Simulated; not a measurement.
Here is a calculation.

input.yaml

```yaml
crystal:
  lattice:
    - [2.7954327564, 0.0, 0.0]
    - [-1.3977163782, 2.4209157816, 0.0]
    - [0.0, 0.0, 4.437367]
  atoms:
    - { symbol: Rh, position: [0.3333333333, 0.6666666667, 0.0] }
    - { symbol: Mo, position: [0.0, 0.0, 0.5] }
hamiltonian:
  xc: pbesol
  pseudopotentials: { kind: paw }
kpoints:
  mp_grid: { grid: [11, 11, 6] }
scf:
  occupations: { method: fermi_dirac, width: 0.05 }
output:
  forces: true
  stress: true
  eigenvalues: true
relax:
  f_tol: 0.01
  max_steps: 40
  cell: { stress_tol: 0.05, p_target: 30.0 }
```

Potentials or basis: built-in PAW.

Run with:

```console
$ dft run input.yaml --threads 2 --pin off --max-ram 5632MiB --backend cpu --events-out ev --progress --plain --runs-dir out
```

(1) Predict the relaxed volume.

(2) What does it give for the relaxed cell?

(3) Estimate the band gap on the k mesh.

(4) Predict the space group after relaxing (to 0.05 Å).

Answers

(1) 13.13 Å³/atom.

(2) a = 2.664 Å, b = 2.664 Å, c = 4.273 Å, α = 90.00°, β = 90.00°, γ = 120.00°.

(3) none (metal or under the smearing width).

(4) P-6m2 (No. 187).

Caveat: the PAW data sets come from PBE, with cores solved anew for the run's functional, which leaves a small shift of forces and pressure.

Time and hardware: the PBEsol cell relaxation behind this (2 atoms in its input) needed 26 s on 2 threads of Intel Xeon at 2.5 GHz (Skylake/Cascade Lake), with a peak memory of 0.38 GiB. The host was shared with other jobs. The program was a development build.
